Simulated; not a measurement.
# Nudged elastic band run: TiW12C12Cl4

The input (input.yaml):

```yaml
crystal:
  lattice:
    - [5.71026, 0.0, 0.0]
    - [-2.85513, 4.94523, 0.0]
    - [0.0, 0.0, 21.00755]
  atoms:
    - { symbol: W, position: [0.0, 0.0, 0.0476019] }
    - { symbol: C, position: [0.3333333, 0.1666667, 0.1143165] }
    - { symbol: W, position: [-8.72e-06, -6.4e-07, 0.18331154] }
    - { symbol: C, position: [0.33332758, 0.1666707, 0.24991403] }
    - { symbol: W, position: [-1.705e-05, -1.6e-06, 0.3227788] }
    - { symbol: C, position: [0.33323888, 0.166597, 0.37652676] }
    - { symbol: W, position: [0.0, 0.5, 0.0476019] }
    - { symbol: C, position: [0.3333333, 0.6666667, 0.1143165] }
    - { symbol: W, position: [-8.34e-06, 0.49999842, 0.18331295] }
    - { symbol: C, position: [0.33332933, 0.6666668, 0.24991441] }
    - { symbol: W, position: [-1.157e-05, 0.50000989, 0.32278854] }
    - { symbol: C, position: [0.33324695, 0.66666828, 0.37653119] }
    - { symbol: W, position: [0.5, 0.0, 0.0476019] }
    - { symbol: C, position: [0.8333333, 0.1666667, 0.1143165] }
    - { symbol: W, position: [0.49999319, -5.2e-07, 0.18331551] }
    - { symbol: C, position: [0.83331535, 0.16666278, 0.24990694] }
    - { symbol: W, position: [0.49997073, -7.13e-06, 0.32281062] }
    - { symbol: C, position: [0.83335073, 0.1666977, 0.37652171] }
    - { symbol: W, position: [0.5, 0.5, 0.0476019] }
    - { symbol: C, position: [0.8333333, 0.6666667, 0.1143165] }
    - { symbol: W, position: [0.49999244, 0.49999916, 0.18331567] }
    - { symbol: C, position: [0.83330415, 0.66665677, 0.24990839] }
    - { symbol: W, position: [0.49997036, 0.49999541, 0.3228205] }
    - { symbol: C, position: [0.83340674, 0.66672338, 0.37651186] }
    - { symbol: Ti, position: [0.14791915, 0.38414598, 0.63176227] }
    - { symbol: Cl, position: [0.55766131, 0.45330016, 0.63582982] }
    - { symbol: Cl, position: [0.21620506, 0.79382003, 0.62843451] }
    - { symbol: Cl, position: [-0.0553274, 0.17075844, 0.54469499] }
    - { symbol: Cl, position: [-0.06793707, 0.17867224, 0.71887724] }
basis:
  ecutwfc: 420.0
kpoints:
  mp_grid: { grid: [3, 3, 1] }
hamiltonian:
  xc: pbe
  pseudopotentials: { kind: paw, paw: { folder: soft_1 } }
scf:
  occupations: { method: gaussian, width: 0.15 }
  lower_state_search: "off"
neb:
  images: 5
  f_tol: 0.03
  initial_path: idpp
  max_iterations: 20
  optimiser: lbfgs
  spring: { min: 2.0, max: 10.0 }
  constraints: [{ sites: [0, 1, 6, 7, 12, 13, 18, 19] }]
  final_atoms:
    - { symbol: W, position: [0.0, 0.0, 0.04760193] }
    - { symbol: C, position: [0.33333334, 0.16666667, 0.11431652] }
    - { symbol: W, position: [7.96e-06, -4.57e-06, 0.18331212] }
    - { symbol: C, position: [0.3333383, 0.16664308, 0.24990226] }
    - { symbol: W, position: [-2.556e-05, -4.745e-05, 0.32278584] }
    - { symbol: C, position: [0.33338885, 0.16667764, 0.37649888] }
    - { symbol: W, position: [1.0e-08, 0.50000002, 0.04760193] }
    - { symbol: C, position: [0.33333335, 0.6666667, 0.11431652] }
    - { symbol: W, position: [8.06e-06, 0.49999655, 0.18331487] }
    - { symbol: C, position: [0.33333886, 0.66667128, 0.24990912] }
    - { symbol: W, position: [2.09e-06, 0.49999034, 0.32282439] }
    - { symbol: C, position: [0.33346527, 0.66665751, 0.37652021] }
    - { symbol: W, position: [0.5, 0.0, 0.04760193] }
    - { symbol: C, position: [0.83333334, 0.16666667, 0.11431652] }
    - { symbol: W, position: [0.50000839, -1.24e-06, 0.18331309] }
    - { symbol: C, position: [0.83333926, 0.16666324, 0.24991201] }
    - { symbol: W, position: [0.50001871, -3.129e-05, 0.32280163] }
    - { symbol: C, position: [0.83330963, 0.1665778, 0.37652689] }
    - { symbol: W, position: [0.50000001, 0.50000002, 0.04760193] }
    - { symbol: C, position: [0.83333335, 0.6666667, 0.11431652] }
    - { symbol: W, position: [0.50000556, 0.49999267, 0.1833102] }
    - { symbol: C, position: [0.83335291, 0.66664981, 0.24990785] }
    - { symbol: W, position: [0.49999046, 0.49998029, 0.32276081] }
    - { symbol: C, position: [0.83318249, 0.6666259, 0.37652878] }
    - { symbol: Ti, position: [0.48036729, 0.48490376, 0.62210173] }
    - { symbol: Cl, position: [0.88899638, 0.55168636, 0.62820524] }
    - { symbol: Cl, position: [0.5515582, 0.89290092, 0.61041114] }
    - { symbol: Cl, position: [0.26773363, 0.25141924, 0.53784738] }
    - { symbol: Cl, position: [0.27105439, 0.30273594, 0.71156876] }
  order_check: false
```

Run as:

```bash
$ dft run input.yaml --threads 4 --pin off --max-ram 10240MiB --backend cpu --events-out ev --progress --plain --runs-dir out
```

Output, in part (warnings, iteration lines):

```
NEB end point (image 0): max|allowed force component| = 1.883e-2 eV/Å (the criterion of neb.relax_end_points is 1.000e-2)
NEB end point (image 6): max|allowed force component| = 1.807e-2 eV/Å (the criterion of neb.relax_end_points is 1.000e-2)
NEB iter   1: max|band force component| = 1.567e0 eV/Å  barrier→ = 0.0193 eV  barrier← = 0.0144 eV  Δτ_max = 0.0227 Å  (140 SCF iters)
NEB iter   2: max|band force component| = 1.443e0 eV/Å  barrier→ = 0.0135 eV  barrier← = 0.0086 eV  Δτ_max = 0.2000 Å  (35 SCF iters)
NEB iter   3: max|band force component| = 7.558e-1 eV/Å  barrier→ = 0.0199 eV  barrier← = 0.0150 eV  Δτ_max = 0.0717 Å  (46 SCF iters)
NEB iter   4: max|band force component| = 1.027e0 eV/Å  barrier→ = 0.0141 eV  barrier← = 0.0092 eV  Δτ_max = 0.0152 Å  (42 SCF iters)
NEB iter   5: max|band force component| = 7.519e-1 eV/Å  barrier→ = 0.0065 eV  barrier← = 0.0016 eV  Δτ_max = 0.0229 Å  (35 SCF iters)
NEB iter   6: max|band force component| = 4.293e-1 eV/Å  barrier→ = 0.0028 eV  barrier← = -0.0021 eV  CI = image 5  Δτ_max = 0.0063 Å  (36 SCF iters)
NEB iter   7: max|band force component| = 4.048e-1 eV/Å  barrier→ = 0.0026 eV  barrier← = -0.0023 eV  CI = image 5  Δτ_max = 0.2000 Å  (29 SCF iters)
NEB iter   8: max|band force component| = 8.216e-1 eV/Å  barrier→ = 0.0306 eV  barrier← = 0.0257 eV  CI = image 5  Δτ_max = 0.0137 Å  (44 SCF iters)
NEB iter   9: max|band force component| = 6.556e-1 eV/Å  barrier→ = 0.0025 eV  barrier← = -0.0025 eV  CI = image 1  Δτ_max = 0.0102 Å  (39 SCF iters)
NEB iter  10: max|band force component| = 1.818e-1 eV/Å  barrier→ = 0.0004 eV  barrier← = -0.0045 eV  CI = image 5  Δτ_max = 0.0034 Å  (35 SCF iters)
NEB iter  11: max|band force component| = 1.599e-1 eV/Å  barrier→ = 0.0001 eV  barrier← = -0.0048 eV  CI = image 5  Δτ_max = 0.0188 Å  (30 SCF iters)
NEB iter  12: max|band force component| = 1.383e-1 eV/Å  barrier→ = 0.0002 eV  barrier← = -0.0047 eV  CI = image 5  Δτ_max = 0.0187 Å  (35 SCF iters)
NEB iter  13: max|band force component| = 1.286e-1 eV/Å  barrier→ = 0.0005 eV  barrier← = -0.0044 eV  CI = image 5  Δτ_max = 0.0292 Å  (35 SCF iters)
NEB iter  14: max|band force component| = 2.949e-1 eV/Å  barrier→ = 0.0030 eV  barrier← = -0.0019 eV  CI = image 5  Δτ_max = 0.0048 Å  (38 SCF iters)
NEB iter  15: max|band force component| = 1.107e-1 eV/Å  barrier→ = -0.0001 eV  barrier← = -0.0050 eV  CI = image 5  Δτ_max = 0.0029 Å  (33 SCF iters)
NEB iter  16: max|band force component| = 9.081e-2 eV/Å  barrier→ = -0.0001 eV  barrier← = -0.0050 eV  CI = image 5  Δτ_max = 0.0069 Å  (30 SCF iters)
NEB iter  17: max|band force component| = 9.603e-2 eV/Å  barrier→ = 0.0002 eV  barrier← = -0.0047 eV  CI = image 5  Δτ_max = 0.0016 Å  (30 SCF iters)
NEB iter  18: max|band force component| = 6.050e-2 eV/Å  barrier→ = -0.0001 eV  barrier← = -0.0051 eV  CI = image 5  Δτ_max = 0.0021 Å  (28 SCF iters)
NEB iter  19: max|band force component| = 5.125e-2 eV/Å  barrier→ = -0.0001 eV  barrier← = -0.0050 eV  CI = image 5  Δτ_max = 0.0054 Å  (29 SCF iters)
NEB iter  20: max|band force component| = 7.510e-2 eV/Å  barrier→ = 0.0000 eV  barrier← = -0.0049 eV  CI = image 5  Δτ_max = 0.0012 Å  (30 SCF iters)
Error: NEB band did not converge after 20 iterations: max|band force component| = 7.51e-2 eV/Å (threshold 3.0e-2); raise `neb.max_iterations` in a new run, which can start from the last band evaluated (`neb.initial_path`, with `crystal.atoms` and `neb.final_atoms` set to its first and last images), …
```

The run ended unconverged. The band didn't meet its force threshold, so its energies are provisional: the largest band force was still 0.08 eV/Å, and over the last iterations the top stayed at 0.00 eV. Limits of this set-up: coarse k mesh, slab without dipole correction, no dispersion correction for a molecule that may bind weakly, a typed lattice constant that wasn't relaxed here.

Final band:

```
image  path coordinate (Å)  energy (eV)
    0                 0.00        0.000
    1                 0.63        0.000
    2                 1.21       -0.001
    3                 1.77       -0.001
    4                 2.28       -0.001
    5                 2.78        0.000
    6                 3.83        0.005
```

The run took 35 min on 4 threads of Arm Neoverse V2 (shared host), peak memory 3.8 GiB.
